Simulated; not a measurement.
## Molecular dynamics of H₁₅N₂F₁₀

input.yaml

```yaml
accuracy: low
crystal:
  lattice:
    - [-3.2463, 3.2463, 6.61]
    - [3.2463, -3.2463, 6.61]
    - [3.2463, 3.2463, -6.61]
  atoms:
    - { symbol: H, position: [0.46602985, 0.80868431, 0.66912088] }
    - { symbol: H, position: [0.66142194, 0.45820865, 1.03589831] }
    - { symbol: H, position: [0.43074143, 0.57824706, -0.07664078] }
    - { symbol: H, position: [0.37571234, 0.35566019, 0.85105846] }
    - { symbol: H, position: [0.18608426, 0.87061024, 0.54157389] }
    - { symbol: H, position: [0.5166276, 0.59398907, 0.20677013] }
    - { symbol: H, position: [0.22345197, 0.59395799, 0.41112442] }
    - { symbol: H, position: [0.97198055, 0.44189862, 0.80364305] }
    - { symbol: H, position: [0.17663383, 0.89878638, 0.93976261] }
    - { symbol: H, position: [0.64386346, 0.24589188, 0.26010723] }
    - { symbol: H, position: [0.90550178, 0.20267824, 0.00469552] }
    - { symbol: H, position: [0.84917909, 0.82922708, 0.7552972] }
    - { symbol: H, position: [0.62337052, 0.40546023, 0.59328843] }
    - { symbol: H, position: [0.10283132, 0.02066613, 0.28623992] }
    - { symbol: H, position: [0.84204829, 0.06570174, 0.50502697] }
    - { symbol: "N", position: [0.29437477, 0.75733308, 0.53181513] }
    - { symbol: "N", position: [0.49937233, 0.49370142, 0.00739793] }
    - { symbol: F, position: [0.75948728, 0.27160688, 0.5304447] }
    - { symbol: F, position: [-0.01584108, -0.01411611, -0.02976384] }
    - { symbol: F, position: [0.12576137, 0.53975982, 0.97418751] }
    - { symbol: F, position: [0.29410758, 0.82694432, 0.91495492] }
    - { symbol: F, position: [0.59436458, 0.16104292, 0.03932347] }
    - { symbol: F, position: [0.91359602, 0.36399718, 0.06624774] }
    - { symbol: F, position: [0.68504523, 0.6851236, 0.54444533] }
    - { symbol: F, position: [0.46318146, 0.41268225, 0.5451592] }
    - { symbol: F, position: [0.14484715, 0.0810911, 0.4608534] }
    - { symbol: F, position: [0.87170759, 0.90581959, 0.48381825] }
basis:
  ecutwfc: 420.0
kpoints:
  mp_grid: { grid: [2, 2, 2] }
hamiltonian:
  xc: pbe
  dispersion: d3bj
scf:
  occupations: { method: fermi_dirac, width: 0.05 }
  lower_state_search: "off"
md:
  timestep: 0.5
  n_steps: 190
  ensemble: nvt_langevin
  temperature: 650.0
  initial_velocities: maxwell_boltzmann
  seed: 410989
  friction: 0.01
```

Launched with:

```bash
$ dft run input.yaml --threads 1 --pin off --max-ram 3072MiB --backend cpu --events-out ev --progress --plain --runs-dir out
```

It goes on from the last frame of an earlier run, with new velocities.

Output, in part (step lines):

```
md step     0: t =     0.00 fs  T =   625.9 K  F+E_penalty+E_count = -9093.84288978 eV  E_kin = 2.184494 eV  (16 SCF iters)
md step     1: t =     0.50 fs  T =   610.8 K  F+E_penalty+E_count = -9093.82581396 eV  E_kin = 2.131653 eV  (14 SCF iters)
md step     2: t =     1.00 fs  T =   649.9 K  F+E_penalty+E_count = -9093.91093910 eV  E_kin = 2.268070 eV  (14 SCF iters)
md step     3: t =     1.50 fs  T =   711.3 K  F+E_penalty+E_count = -9094.10776947 eV  E_kin = 2.482545 eV  (14 SCF iters)
md step     4: t =     2.00 fs  T =   819.1 K  F+E_penalty+E_count = -9094.39385163 eV  E_kin = 2.858759 eV  (14 SCF iters)
md step     5: t =     2.50 fs  T =   902.0 K  F+E_penalty+E_count = -9094.69962980 eV  E_kin = 3.147999 eV  (7 SCF iters)
md step     6: t =     3.00 fs  T =   983.6 K  F+E_penalty+E_count = -9094.93842211 eV  E_kin = 3.432942 eV  (8 SCF iters)
md step     7: t =     3.50 fs  T =  1006.2 K  F+E_penalty+E_count = -9095.00057947 eV  E_kin = 3.511690 eV  (9 SCF iters)
[... lines left out ...]
md step   190: t =    95.00 fs  T =   625.2 K  F+E_penalty+E_count = -9093.58004383 eV  E_kin = 2.182005 eV  (13 SCF iters)
```

The steps, from the saved trajectory:

| time (fs) | T (K) | potential energy less start (eV) |
| --- | --- | --- |
| 0.0 | 626 | 0.000 |
| 3.0 | 984 | -1.096 |
| 6.0 | 550 | 0.466 |
| 9.0 | 687 | -0.161 |
| 12.0 | 577 | 0.136 |
| 15.0 | 800 | -0.619 |
| 18.0 | 780 | -0.690 |
| 21.0 | 725 | -0.711 |
| 24.0 | 797 | -1.020 |
| 27.0 | 685 | -0.627 |
| 30.0 | 646 | -0.763 |
| 33.0 | 615 | -0.747 |
| 36.0 | 646 | -0.832 |
| 39.0 | 594 | -0.493 |
| 42.0 | 693 | -0.839 |
| 45.0 | 547 | -0.478 |
| 48.0 | 442 | -0.184 |
| 51.0 | 585 | -0.542 |
| 54.0 | 651 | -0.494 |
| 57.0 | 706 | -0.830 |
| 60.0 | 624 | -0.467 |
| 63.0 | 665 | -0.564 |
| 66.0 | 683 | -0.475 |
| 69.0 | 563 | -0.163 |
| 72.0 | 631 | -0.327 |
| 75.0 | 673 | -0.436 |
| 78.0 | 626 | -0.370 |
| 81.0 | 661 | -0.443 |
| 84.0 | 680 | -0.422 |
| 87.0 | 664 | -0.230 |
| 90.0 | 709 | -0.118 |
| 93.0 | 582 | 0.383 |

All steps were run. A run of 0.095 ps of so small a system gives no equilibrium averages. Limits of this set-up: coarse k mesh, odd electron count without spin, low accuracy level.

Mean squared displacements from the first frame to the last, about the centre of mass: H 0.53 Å², N 0.18 Å², F 0.23 Å².

Last frame:

```xyz
27
Lattice="-3.2463 3.2463 6.6100 3.2463 -3.2463 6.6100 3.2463 3.2463 -6.6100" Properties=species:S:1:pos:R:3
H 4.454 0.755 3.370
H 3.328 3.979 0.376
H 0.573 -0.822 6.763
H 2.350 3.016 -0.772
H 3.412 -0.620 3.254
H 0.566 0.179 5.416
H 2.489 0.753 3.243
H 1.390 4.393 3.685
H 5.517 0.978 0.905
H -1.556 2.778 4.299
H -2.626 2.363 7.679
H 2.227 2.412 5.539
H 0.724 2.645 2.441
H 0.627 1.086 -0.960
H -1.640 4.483 2.513
N 3.496 0.395 3.373
N 0.080 -0.015 6.280
F -0.465 3.618 3.204
F -0.232 -0.083 -0.064
F 4.862 1.814 -2.334
F 4.865 1.302 1.434
F -1.414 2.058 4.913
F -2.145 1.823 8.262
F 1.524 2.032 4.989
F 1.131 1.939 1.901
F 1.139 1.753 -1.355
F 0.724 1.389 8.663
```

The run took 17 min on 1 thread of AMD EPYC 7R43 64-Core Processor (Zen 3), with other jobs on the host, peak memory 0.71 GiB.
